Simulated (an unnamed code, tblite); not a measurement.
# The cluster GaB7: charged states by level of theory

Aim: the energy of removing and adding an electron for the cluster GaB7, by energy differences, and how well orbital energies stand in for it.

Computed with the unnamed code, Gaussian basis. Level: as each input shows.

Levels to be run: charge +1 doublet, at the geometry of the singlet (PBE0-D4/def2-TZVP, PBE-D4/def2-TZVP, LC-ωPBE/def2-TZVP, LC-ωPBE(0.10)/def2-SVP, LC-ωPBE(0.15)/def2-SVP, LC-ωPBE(0.20)/def2-SVP, LC-ωPBE(0.30)/def2-SVP, CCSD(T)/def2-SVP); charge -1 doublet, at the geometry of the singlet (PBE0-D4/def2-TZVPD, PBE-D4/def2-TZVPD, LC-ωPBE/def2-TZVPD, LC-ωPBE(0.10)/def2-SVP, LC-ωPBE(0.15)/def2-SVP, LC-ωPBE(0.20)/def2-SVP, LC-ωPBE(0.30)/def2-SVP); charge -1 doublet, relaxed (PBE0-D4/def2-TZVPD, PBE-D4/def2-TZVPD); the starting singlet's energies come from earlier runs.

3 further runs of the same task are left out: 3 set aside as unsound or not needed. Runs told in other sessions of the task aren't counted.

### 1 The structure

The singlet was relaxed beforehand with PBE0-D4/def2-SVP. At that level it is the lowest of the isomers that a small search found.

8 atoms, charge 0, spin multiplicity 1.

Atoms are counted from 1 here; the program's logs count them from 0.

Bond lengths: Ga1–B3 2.022 Å, Ga1–B6 2.022 Å, Ga1–B7 2.360 Å, B2–B5 1.596 Å, B2–B7 1.796 Å, B2–B8 1.543 Å, B3–B7 1.835 Å, B3–B8 1.513 Å, B4–B5 1.543 Å, B4–B6 1.513 Å, B4–B7 1.878 Å, B5–B7 1.796 Å, B6–B7 1.835 Å, B7–B8 1.879 Å. Angles: B3–Ga1–B6 97.5°, B3–Ga1–B7 48.8°, B6–Ga1–B7 48.8°, B5–B2–B7 63.6°, B5–B2–B8 131.6°, B7–B2–B8 68.0°, Ga1–B3–B7 75.3°, Ga1–B3–B8 142.8°, B7–B3–B8 67.5°, B5–B4–B6 126.9°, B5–B4–B7 62.4°, B6–B4–B7 64.5°, B2–B5–B4 131.6°, B2–B5–B7 63.6°, B4–B5–B7 68.0°, Ga1–B6–B4 142.8°, Ga1–B6–B7 75.3°, B4–B6–B7 67.5° and more.

### 2 Charge +1 doublet at the fixed geometry, PBE0-D4/def2-TZVP

File in.yaml:

```yaml
crystal:
  periodic: [false, false, false]
  atoms:
    - {symbol: Ga, position_ang: [-2.323544, 0.031157, -0.044630]}
    - {symbol: B, position_ang: [1.654901, 0.775971, 0.035363]}
    - {symbol: B, position_ang: [-0.971247, 1.533467, -0.005645]}
    - {symbol: B, position_ang: [0.466608, -1.829028, -0.004640]}
    - {symbol: B, position_ang: [1.633743, -0.819984, 0.022699]}
    - {symbol: B, position_ang: [-1.011555, -1.506932, -0.030044]}
    - {symbol: B, position_ang: [0.036185, -0.000526, 0.001905]}
    - {symbol: B, position_ang: [0.514910, 1.815885, 0.024982]}
basis:
  gaussian: {orbitals: def2-TZVP}
total_charge: 1
magnetization: {spin_polarized: true, initial_magnetization: 1}
hamiltonian: {xc: pbe0, dispersion: d4}
scf: {omitted_lower_state_checks: [starts]}
output: {orbitals: {seedname: orbitals}}
```

Started as:

```
$ dft run in.yaml --threads 4 --pin off --events-out ev --progress --plain --max-ram 4787MiB
```

What it wrote:

```text
Functional definition: PBE0
  name "PBE0"
  cite "Adamo & Barone, J. Chem. Phys. 110, 6158 (1999) doi:10.1063/1.478522"
  cite "Perdew, Burke & Ernzerhof, Phys. Rev. Lett. 77, 3865 (1996) doi:10.1103/PhysRevLett.77.3865"
  parent pbe
  parameter a = 0.25
  parameter kappa = 0.804
  parameter beta = 0.06672455060314922
  exchange = (1 - a)*pbe_x(kappa = kappa, mu = beta*pi^2/3) + a*exact_x
  correlation = pbe_c(beta = beta)
these checks for a lower state are left out or cut short: starts
1596 factors; their error is unknown
mean field evaluation 1: about -57065.0200 eV, gradient 5.7e1 eV
mean field evaluation 2: about -56970.7199 eV, gradient 1.2e2 eV
mean field evaluation 4: about -57080.0792 eV, gradient 2.6e1 eV
mean field evaluation 8: about -57084.9381 eV, gradient 1.3e-1 eV
mean field evaluation 16: about -57085.1234 eV, gradient 4.7e-3 eV
mean field -57085.12337918 eV, -2097.8395904985 hartree, gradient 3.8e-5 eV, S^2 0.770507; 0 other end points of the search recorded, 0 dependent functions left out
reference -57085.12341440 eV, -2097.8395917927 hartree; 33, 32 occupied and 232, 233 virtual orbitals, 1596 factors
Total energy: -57085.39173020 eV, -2097.8494522166 hartree
Checks for a lower state left out: starts
```

It took 11 s on 4 threads of Arm Neoverse V2, shared host; peak memory 1.1 GiB.

From the report: HOMO -11.81 eV, LUMO -9.30 eV (over both spins); ⟨S²⟩ 0.771 (pure: 0.75).

### 3 Charge +1 doublet at the fixed geometry, PBE-D4/def2-TZVP

start.molden holds the orbitals of an earlier run on this state, given as this run's starting guess.

in.yaml, as its differences from that of step 2:

```diff
@@ -12,6 +12,6 @@
 basis:
-  gaussian: {orbitals: def2-TZVP}
+  gaussian: {orbitals: def2-TZVP, initial_orbitals: start.molden}
 total_charge: 1
 magnetization: {spin_polarized: true, initial_magnetization: 1}
-hamiltonian: {xc: pbe0, dispersion: d4}
+hamiltonian: {xc: pbe, dispersion: d4}
 scf: {omitted_lower_state_checks: [starts]}
```

The command is unchanged.

What it wrote:

```text
Functional definition: PBE
  name "PBE"
  cite "Perdew, Burke & Ernzerhof, Phys. Rev. Lett. 77, 3865 (1996) doi:10.1103/PhysRevLett.77.3865"
  parent pbe
  parameter kappa = 0.804
  parameter beta = 0.06672455060314922
  exchange = pbe_x(kappa = kappa, mu = beta*pi^2/3)
  correlation = pbe_c(beta = beta)
these checks for a lower state are left out or cut short: starts
1551 factors; their error is unknown
mean field evaluation 1: about -57083.4036 eV, gradient 7.6e0 eV
mean field evaluation 2: about -57083.5532 eV, gradient 1.8e-1 eV
mean field evaluation 4: about -57083.5211 eV, gradient 2.1e-3 eV
mean field evaluation 8: about -57083.5211 eV, gradient 2.4e-5 eV
mean field -57083.52112354 eV, -2097.7807086896 hartree, gradient 2.4e-5 eV, S^2 0.757487; 0 other end points of the search recorded, 0 dependent functions left out
reference -57083.52117031 eV, -2097.7807104085 hartree; 33, 32 occupied and 232, 233 virtual orbitals, 1551 factors
Total energy: -57083.83629999 eV, -2097.7922912106 hartree
Checks for a lower state left out: starts
```

Run time: 5.5 s. Hardware: 4 threads of Arm Neoverse V2, shared host.

From the report: HOMO -11.05 eV, LUMO -10.25 eV (over both spins); ⟨S²⟩ 0.757 (pure: 0.75).

### 4 Charge +1 doublet at the fixed geometry, LC-ωPBE/def2-TZVP

in.yaml, as its differences from that of step 3:

```diff
@@ -15,3 +15,3 @@
 magnetization: {spin_polarized: true, initial_magnetization: 1}
-hamiltonian: {xc: pbe, dispersion: d4}
+hamiltonian: {xc: {name: LC-wPBE}}
 scf: {omitted_lower_state_checks: [starts]}
```

Same command.

What it wrote, cut to the lines that bear on the results:

```text
Functional definition: LC-wPBE
  name "LC-wPBE"
  cite "Vydrov & Scuseria, J. Chem. Phys. 125, 234109 (2006) doi:10.1063/1.2409292"
  cite "Heyd & Scuseria, J. Chem. Phys. 120, 7274 (2004) doi:10.1063/1.1668634"
  cite "Ernzerhof & Perdew, J. Chem. Phys. 109, 3313 (1998) doi:10.1063/1.476928"
  cite "Perdew, Burke & Ernzerhof, Phys. Rev. Lett. 77, 3865 (1996) doi:10.1103/PhysRevLett.77.3865"
  parent pbe
[...]
1551 factors; their error is unknown
563 factors; integrals over basis functions are off by at most 1.9e-5 eV
[...]
mean field -57085.59857800 eV, -2097.8570537331 hartree, gradient 1.5e-5 eV, S^2 0.818698; 0 other end points of the search recorded, 0 dependent functions left out
reference -57085.59857801 eV, -2097.8570537333 hartree; 33, 32 occupied and 232, 233 virtual orbitals, 1551 factors
Total energy: -57085.59857801 eV, -2097.8570537333 hartree
Checks for a lower state left out: starts
```

Run time: 20 s. Hardware: 4 threads of Arm Neoverse V2, shared host; peak memory 1.4 GiB.

Report: HOMO -14.14 eV, LUMO -7.19 eV (over both spins); ⟨S²⟩ 0.819 (pure: 0.75).

### 5 Charge +1 doublet at the fixed geometry, LC-ωPBE(0.10)/def2-SVP

in.yaml, as its differences from that of step 4:

```diff
@@ -12,6 +12,6 @@
 basis:
-  gaussian: {orbitals: def2-TZVP, initial_orbitals: start.molden}
+  gaussian: {orbitals: def2-SVP, initial_orbitals: start.molden}
 total_charge: 1
 magnetization: {spin_polarized: true, initial_magnetization: 1}
-hamiltonian: {xc: {name: LC-wPBE}}
+hamiltonian: {xc: {name: LC-wPBE, parameters: {omega: 0.1/bohr}}}
 scf: {omitted_lower_state_checks: [starts]}
```

The command is unchanged.

What it wrote, cut to the lines that bear on the results:

```text
Functional definition: LC-wPBE
  name "LC-wPBE"
  cite "Vydrov & Scuseria, J. Chem. Phys. 125, 234109 (2006) doi:10.1063/1.2409292"
  cite "Heyd & Scuseria, J. Chem. Phys. 120, 7274 (2004) doi:10.1063/1.1668634"
  cite "Ernzerhof & Perdew, J. Chem. Phys. 109, 3313 (1998) doi:10.1063/1.476928"
  cite "Perdew, Burke & Ernzerhof, Phys. Rev. Lett. 77, 3865 (1996) doi:10.1103/PhysRevLett.77.3865"
  parent pbe
[...]
  with omega = 0.1/bohr from the input
[...]
1433 factors; their error is unknown
95 factors; integrals over basis functions are off by at most 2.0e-7 eV
[...]
mean field -57073.10744972 eV, -2097.3980132356 hartree, gradient 2.6e-5 eV, S^2 0.759623; 0 other end points of the search recorded, 0 dependent functions left out
reference -57073.10744984 eV, -2097.3980132400 hartree; 33, 32 occupied and 97, 98 virtual orbitals, 1433 factors
Total energy: -57073.10744984 eV, -2097.3980132400 hartree
Checks for a lower state left out: starts
```

Wall time 3.6 s (4 threads of Arm Neoverse V2, shared host).

HOMO -12.49 eV, LUMO -8.91 eV (over both spins); ⟨S²⟩ 0.760 (pure: 0.75).

### 6 Charge +1 doublet at the fixed geometry, LC-ωPBE(0.15)/def2-SVP

in.yaml, as its differences from that of step 5:

```diff
@@ -15,3 +15,3 @@
 magnetization: {spin_polarized: true, initial_magnetization: 1}
-hamiltonian: {xc: {name: LC-wPBE, parameters: {omega: 0.1/bohr}}}
+hamiltonian: {xc: {name: LC-wPBE, parameters: {omega: 0.15/bohr}}}
 scf: {omitted_lower_state_checks: [starts]}
```

Same command.

What it wrote, cut to the lines that bear on the results:

```text
Functional definition: LC-wPBE
  name "LC-wPBE"
  cite "Vydrov & Scuseria, J. Chem. Phys. 125, 234109 (2006) doi:10.1063/1.2409292"
  cite "Heyd & Scuseria, J. Chem. Phys. 120, 7274 (2004) doi:10.1063/1.1668634"
  cite "Ernzerhof & Perdew, J. Chem. Phys. 109, 3313 (1998) doi:10.1063/1.476928"
  cite "Perdew, Burke & Ernzerhof, Phys. Rev. Lett. 77, 3865 (1996) doi:10.1103/PhysRevLett.77.3865"
  parent pbe
[...]
  with omega = 0.15/bohr from the input
[...]
1433 factors; their error is unknown
171 factors; integrals over basis functions are off by at most 3.4e-7 eV
[...]
mean field -57073.41297961 eV, -2097.4092412519 hartree, gradient 2.0e-5 eV, S^2 0.764623; 0 other end points of the search recorded, 0 dependent functions left out
reference -57073.41297966 eV, -2097.4092412537 hartree; 33, 32 occupied and 97, 98 virtual orbitals, 1433 factors
Total energy: -57073.41297966 eV, -2097.4092412537 hartree
Checks for a lower state left out: starts
```

Run time: 3 s. Hardware: 4 threads of Arm Neoverse V2, shared host.

From the report: HOMO -13.00 eV, LUMO -8.40 eV (over both spins); ⟨S²⟩ 0.765 (pure: 0.75).

### 7 Charge +1 doublet at the fixed geometry, LC-ωPBE(0.20)/def2-SVP

in.yaml, as its differences from that of step 6:

```diff
@@ -15,3 +15,3 @@
 magnetization: {spin_polarized: true, initial_magnetization: 1}
-hamiltonian: {xc: {name: LC-wPBE, parameters: {omega: 0.15/bohr}}}
+hamiltonian: {xc: {name: LC-wPBE, parameters: {omega: 0.2/bohr}}}
 scf: {omitted_lower_state_checks: [starts]}
```

Launched as before.

What it wrote, cut to the lines that bear on the results:

```text
Functional definition: LC-wPBE
  name "LC-wPBE"
  cite "Vydrov & Scuseria, J. Chem. Phys. 125, 234109 (2006) doi:10.1063/1.2409292"
  cite "Heyd & Scuseria, J. Chem. Phys. 120, 7274 (2004) doi:10.1063/1.1668634"
  cite "Ernzerhof & Perdew, J. Chem. Phys. 109, 3313 (1998) doi:10.1063/1.476928"
  cite "Perdew, Burke & Ernzerhof, Phys. Rev. Lett. 77, 3865 (1996) doi:10.1103/PhysRevLett.77.3865"
  parent pbe
[...]
  with omega = 0.2/bohr from the input
[...]
1433 factors; their error is unknown
219 factors; integrals over basis functions are off by at most 9.6e-7 eV
[...]
mean field -57073.65320226 eV, -2097.4180692713 hartree, gradient 1.2e-5 eV, S^2 0.772858; 0 other end points of the search recorded, 0 dependent functions left out
reference -57073.65320228 eV, -2097.4180692723 hartree; 33, 32 occupied and 97, 98 virtual orbitals, 1433 factors
Total energy: -57073.65320228 eV, -2097.4180692723 hartree
Checks for a lower state left out: starts
```

It took 4.3 s on 4 threads of Arm Neoverse V2, shared host.

HOMO -13.38 eV, LUMO -8.01 eV (over both spins); ⟨S²⟩ 0.773 (pure: 0.75).

### 8 Charge +1 doublet at the fixed geometry, LC-ωPBE(0.30)/def2-SVP

in.yaml, as its differences from that of step 7:

```diff
@@ -15,3 +15,3 @@
 magnetization: {spin_polarized: true, initial_magnetization: 1}
-hamiltonian: {xc: {name: LC-wPBE, parameters: {omega: 0.2/bohr}}}
+hamiltonian: {xc: {name: LC-wPBE, parameters: {omega: 0.3/bohr}}}
 scf: {omitted_lower_state_checks: [starts]}
```

The command is unchanged.

What it wrote, cut to the lines that bear on the results:

```text
Functional definition: LC-wPBE
  name "LC-wPBE"
  cite "Vydrov & Scuseria, J. Chem. Phys. 125, 234109 (2006) doi:10.1063/1.2409292"
  cite "Heyd & Scuseria, J. Chem. Phys. 120, 7274 (2004) doi:10.1063/1.1668634"
  cite "Ernzerhof & Perdew, J. Chem. Phys. 109, 3313 (1998) doi:10.1063/1.476928"
  cite "Perdew, Burke & Ernzerhof, Phys. Rev. Lett. 77, 3865 (1996) doi:10.1103/PhysRevLett.77.3865"
  parent pbe
[...]
  with omega = 0.3/bohr from the input
[...]
1433 factors; their error is unknown
403 factors; integrals over basis functions are off by at most 5.2e-6 eV
[...]
mean field -57073.93421144 eV, -2097.4283961684 hartree, gradient 2.8e-5 eV, S^2 0.794574; 0 other end points of the search recorded, 0 dependent functions left out
reference -57073.93421145 eV, -2097.4283961688 hartree; 33, 32 occupied and 97, 98 virtual orbitals, 1433 factors
Total energy: -57073.93421145 eV, -2097.4283961688 hartree
Checks for a lower state left out: starts
```

Wall time 5.5 s (4 threads of Arm Neoverse V2, shared host).

HOMO -13.86 eV, LUMO -7.49 eV (over both spins); ⟨S²⟩ 0.795 (pure: 0.75).

### 9 Charge +1 doublet at the fixed geometry, CCSD(T)/def2-SVP

in.yaml, as its differences from that of step 8:

```diff
@@ -15,4 +15,4 @@
 magnetization: {spin_polarized: true, initial_magnetization: 1}
-hamiltonian: {xc: {name: LC-wPBE, parameters: {omega: 0.3/bohr}}}
-scf: {omitted_lower_state_checks: [starts]}
+correlation: {method: ccsd_t}
+scf: {omitted_lower_state_checks: [starts, cluster_reference]}
 output: {orbitals: {seedname: orbitals}}
```

The command is unchanged.

What it wrote, cut to the lines that bear on the results:

```text
Functional definition: HF
  name "HF"
  cite "Fock, Z. Phys. 61, 126 (1930) doi:10.1007/BF01340294"
  parent pbe
[...]
1327 factors; integrals over basis functions are off by at most 9.4e-4 eV
[...]
mean field -57010.82684470 eV, -2095.1092432162 hartree, gradient 7.5e-6 eV, S^2 0.873975; 0 other end points of the search recorded, 0 dependent functions left out
16 core orbitals not correlated: weight in the atoms' cores, before any rotation towards them, 1.000 or more for the frozen orbitals, at most 0.000 for the correlated occupied ones
reference -57010.82684470 eV, -2095.1092432162 hartree; 17, 16 occupied and 97, 98 virtual orbitals, 1327 factors
second order -19.88348612 eV of doubles, -0.00000000 eV of singles
cycle   1  -19.33001681 eV  change    5.5e-1 eV  update   1.6e-1
[...]
cycle  12  -20.33217890 eV  change   -1.5e-5 eV  update   2.7e-5
perturbative correction -1.44075716 eV, -0.0529468491 hartree
Total energy: -57032.59978076 eV, -2095.9093838583 hartree
Checks for a lower state left out: starts, cluster_reference
```

Wall time 38 s (4 threads of Arm Neoverse V2, shared host); peak memory 1.8 GiB.

Hartree-Fock HOMO -13.36 eV, LUMO -5.93 eV (over both spins); ⟨S²⟩ 0.874 (pure: 0.75); T1 0.024.

### 10 Vertical ionisation energy

Charged state less starting state, singlet to doublet; the starting state's energies are those of its earlier runs.

```
            level  vertical ionisation energy (eV)   time
     HF/def2-SVP†                            +6.25       
 PBE-D4/def2-TZVP                            +7.84  8.2 s
PBE0-D4/def2-TZVP                            +7.70   16 s
LC-ωPBE/def2-TZVP                            +7.62   25 s
    MP2/def2-SVP†                            +8.03       
   CCSD/def2-SVP†                            +7.52       
CCSD(T)/def2-SVP†                            +7.75   52 s
```

Times add the two runs; a level without a time comes out of a correlated run. † marks a level with a doubtful state (flagged, unstable, out of aufbau order, or strongly spin-contaminated); such levels are left out of the summary. CCSD(T)/def2-SVP is no safe reference here (large T1 diagnostic).

Beside −ε(HOMO) of the starting state:

```
            level  −ε(HOMO) (eV)  by difference (eV)  mismatch (eV)
 PBE-D4/def2-TZVP           5.39                7.84          -2.46
PBE0-D4/def2-TZVP           6.06                7.70          -1.64
LC-ωPBE/def2-TZVP           8.17                7.62          +0.55
```

Tuning ω of LC-ωPBE, so that −ε(HOMO) meets the ionisation energy:

```
ω (1/bohr)  −ε(HOMO) (eV)  by difference (eV)
       0.1           6.77                7.85
      0.15           7.25                7.83
       0.2           7.58                7.81
       0.3           7.97                7.73
```

### 11 Charge -1 doublet at the fixed geometry, PBE0-D4/def2-TZVPD

in.yaml, as its differences from that of step 9:

```diff
@@ -12,7 +12,7 @@
 basis:
-  gaussian: {orbitals: def2-SVP, initial_orbitals: start.molden}
-total_charge: 1
+  gaussian: {orbitals: def2-TZVPD}
+total_charge: -1
 magnetization: {spin_polarized: true, initial_magnetization: 1}
-correlation: {method: ccsd_t}
-scf: {omitted_lower_state_checks: [starts, cluster_reference]}
+hamiltonian: {xc: pbe0, dispersion: d4}
+scf: {omitted_lower_state_checks: [starts]}
 output: {orbitals: {seedname: orbitals}}
```

Launched as before.

What it wrote, cut to the lines that bear on the results:

```text
Functional definition: PBE0
  name "PBE0"
  cite "Adamo & Barone, J. Chem. Phys. 110, 6158 (1999) doi:10.1063/1.478522"
  cite "Perdew, Burke & Ernzerhof, Phys. Rev. Lett. 77, 3865 (1996) doi:10.1103/PhysRevLett.77.3865"
  parent pbe
[...]
1579 factors; their error is unknown
[...]
mean field -57095.55107167 eV, -2098.2228011293 hartree, gradient 2.8e-5 eV, S^2 0.764273; 0 other end points of the search recorded, 0 dependent functions left out
reference -57095.55110567 eV, -2098.2228023790 hartree; 34, 33 occupied and 279, 280 virtual orbitals, 1579 factors
Total energy: -57095.86739514 eV, -2098.2344258024 hartree
Checks for a lower state left out: starts
```

It took 20 s on 4 threads of Arm Neoverse V2, shared host; peak memory 1.1 GiB.

From the report: HOMO -1.21 eV, LUMO 0.85 eV (over both spins); ⟨S²⟩ 0.764 (pure: 0.75).

### 12 Charge -1 doublet at the fixed geometry, PBE-D4/def2-TZVPD

in.yaml, as its differences from that of step 11:

```diff
@@ -12,6 +12,6 @@
 basis:
-  gaussian: {orbitals: def2-TZVPD}
+  gaussian: {orbitals: def2-TZVPD, initial_orbitals: start.molden}
 total_charge: -1
 magnetization: {spin_polarized: true, initial_magnetization: 1}
-hamiltonian: {xc: pbe0, dispersion: d4}
+hamiltonian: {xc: pbe, dispersion: d4}
 scf: {omitted_lower_state_checks: [starts]}
```

Launched as before.

What it wrote:

```text
Functional definition: PBE
  name "PBE"
  cite "Perdew, Burke & Ernzerhof, Phys. Rev. Lett. 77, 3865 (1996) doi:10.1103/PhysRevLett.77.3865"
  parent pbe
  parameter kappa = 0.804
  parameter beta = 0.06672455060314922
  exchange = pbe_x(kappa = kappa, mu = beta*pi^2/3)
  correlation = pbe_c(beta = beta)
these checks for a lower state are left out or cut short: starts
1531 factors; their error is unknown
mean field evaluation 1: about -57093.9812 eV, gradient 7.7e0 eV
mean field evaluation 2: about -57094.1323 eV, gradient 1.9e-1 eV
mean field evaluation 4: about -57094.1012 eV, gradient 2.3e-3 eV
mean field evaluation 8: about -57094.1012 eV, gradient 8.5e-6 eV
mean field -57094.10119738 eV, -2098.1695192319 hartree, gradient 8.5e-6 eV, S^2 0.756067; 0 other end points of the search recorded, 0 dependent functions left out
reference -57094.10124307 eV, -2098.1695209109 hartree; 34, 33 occupied and 279, 280 virtual orbitals, 1531 factors
Total energy: -57094.47267761 eV, -2098.1831708785 hartree
Checks for a lower state left out: starts
```

It took 9 s on 4 threads of Arm Neoverse V2, shared host.

From the report: HOMO -0.51 eV, LUMO 0.08 eV (over both spins); ⟨S²⟩ 0.756 (pure: 0.75).

### 13 Charge -1 doublet at the fixed geometry, LC-ωPBE/def2-TZVPD

in.yaml, as its differences from that of step 12:

```diff
@@ -15,3 +15,3 @@
 magnetization: {spin_polarized: true, initial_magnetization: 1}
-hamiltonian: {xc: pbe, dispersion: d4}
+hamiltonian: {xc: {name: LC-wPBE}}
 scf: {omitted_lower_state_checks: [starts]}
```

The command is unchanged.

What it wrote, cut to the lines that bear on the results:

```text
Functional definition: LC-wPBE
  name "LC-wPBE"
  cite "Vydrov & Scuseria, J. Chem. Phys. 125, 234109 (2006) doi:10.1063/1.2409292"
  cite "Heyd & Scuseria, J. Chem. Phys. 120, 7274 (2004) doi:10.1063/1.1668634"
  cite "Ernzerhof & Perdew, J. Chem. Phys. 109, 3313 (1998) doi:10.1063/1.476928"
  cite "Perdew, Burke & Ernzerhof, Phys. Rev. Lett. 77, 3865 (1996) doi:10.1103/PhysRevLett.77.3865"
  parent pbe
[...]
1531 factors; their error is unknown
697 factors; integrals over basis functions are off by at most 3.6e-5 eV
[...]
mean field -57096.02420747 eV, -2098.2401885492 hartree, gradient 1.4e-5 eV, S^2 0.794159; 0 other end points of the search recorded, 0 dependent functions left out
reference -57096.02420747 eV, -2098.2401885493 hartree; 34, 33 occupied and 279, 280 virtual orbitals, 1531 factors
Total energy: -57096.02420747 eV, -2098.2401885493 hartree
Checks for a lower state left out: starts
```

It took 26 s on 4 threads of Arm Neoverse V2, shared host; peak memory 1.9 GiB.

HOMO -3.25 eV, LUMO 2.82 eV (over both spins); ⟨S²⟩ 0.794 (pure: 0.75).

(Part 1 of 2 ends here.)
